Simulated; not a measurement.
# K2Cl: one candidate of a structure search

Where does this trial cell of K2Cl go when cell and atoms are let free?

Computed with an electronic-structure code (DFT PBE, scalar-relativistic, plane waves, PAW, unless a step's input says otherwise).

2 further runs of the same task are left out: 1 that didn't finish, 1 set aside as unsound or not needed.

### 1 Starting point

Symmetry: P4_2/mmc, No. 131, tetragonal system. Conventional cell: a = 3.992 Å, b = 3.992 Å, c = 14.953 Å, α = 90.00°, β = 90.00°, γ = 90.00°. K (site symmetry 2mm) is surrounded by 2 Cl at 2.63 Å. Around Cl (site symmetry -4m2) lie 4 K at 2.63 Å.

Coordinates:

```
K Cl
1.0
     3.99182    0.00000    0.00000
     0.00000    3.99182    0.00000
     0.00000    0.00000   14.95296
K Cl
4 2
Cartesian
  0.0000 1.9959 12.9211
  1.9959 0.0000 5.4447
  1.9959 0.0000 9.5083
  0.0000 1.9959 2.0318
  0.0000 0.0000 11.2147
  0.0000 0.0000 3.7382
```

A structure generator made this guess: species swapped into a database cell of AuI2 (P4_2/mmc, No. 131), with Cl on the Au sites and K on the I sites. Its size is a rough estimate.

### 2 The guess as it stands, on a coarse mesh

input.yaml reads:

```yaml
crystal:
  lattice:
    - [3.99182324, 0.0, 0.0]
    - [0.0, 3.99182324, 0.0]
    - [0.0, 0.0, 14.9529635]
  atoms:
    - { symbol: K, position: [0.0, 0.5, 0.86411846] }
    - { symbol: K, position: [0.5, 0.0, 0.36411846] }
    - { symbol: K, position: [0.5, 0.0, 0.63588154] }
    - { symbol: K, position: [0.0, 0.5, 0.13588154] }
    - { symbol: Cl, position: [0.0, 0.0, 0.75] }
    - { symbol: Cl, position: [0.0, 0.0, 0.25] }
basis:
  ecutwfc: 420
kpoints:
  mp_grid: { grid: [4, 4, 2] }
hamiltonian:
  xc: pbe
scf:
  occupations: { method: gaussian, width: 0.1 }
  lower_state_search: "off"
output:
  forces: true
  stress: true
  eigenvalues: true
```

Started as:

```bash
dft run input.yaml --threads 1 --pin off --max-ram 2048MiB --backend cpu --events-out ev --progress --plain --runs-dir out
```

Output, shortened:

```text
Warning: RAYON_NUM_THREADS=1 ignored (pool sized by the plan → 1); use --threads N
[...]
Pseudopotentials: kind: paw
Pseudopotential: K, paw, valence charge 9, recommended cutoff 420 eV (normal), K.paw
Pseudopotential: Cl, paw, valence charge 7, recommended cutoff 420 eV (normal), Cl.paw
Functional definition: PBE
[...]
Crystal: 6 atoms, lattice volume = 238.270 Å³
Basis set: ecut = 420 eV, 4681 PW (Γ), exchange–correlation on 54×54×200 points (8 copies of the dense FFT grid, shifted against one another)
Bands: 31, of which v1, the nominal top of the filled ones, is band 25 counted from 1 (24 counted from 0)
Symmetry: 16 space group operations
Space group: P42/mmc (ITA 131), of the structure as read, at distance tolerance 6.2e-5 Å
[...]
SCF converged after 8 iterations
Free energy (F): -8315.062640 eV
[...]
E sigma→0 (E₀):  -8315.050951 eV
Entropy (-TS):   -0.023377 eV (-3.896 meV/atom)
Fermi energy:    4.315683 eV
[...]
--- Forces (eV/Å), atoms counted from 1 ---
  atom   1  K      0.00000000     0.00000000     1.83859785
  atom   2  K      0.00000000     0.00000000     1.83859785
  atom   3  K      0.00000000     0.00000000    -1.83859785
  atom   4  K      0.00000000     0.00000000    -1.83859785
  atom   5  Cl     0.00000000     0.00000000    -0.00000000
  atom   6  Cl     0.00000000     0.00000000     0.00000000
[...]
--- Stress (GPa, compression-positive) ---
        6.638785       0.000000       0.000000
        0.000000       6.638785       0.000000
        0.000000       0.000000       9.091917
  P = ⅓ Tr σ = 7.4565 GPa (74.565 kbar)
--- Band table (eV; the first three rows and the last of 12) ---
[...]
```

Wall time 2.9 s (1 thread of Intel Xeon 6975P-C (Granite Rapids), shared host); peak memory 0.5 GiB.

From the probe: pressure 7.5 GPa, largest force 1.84 eV/Å, gap on this mesh none (metal). A guess like this is first relaxed loosely on the coarse mesh.

(Continued in part 2 of 3.)
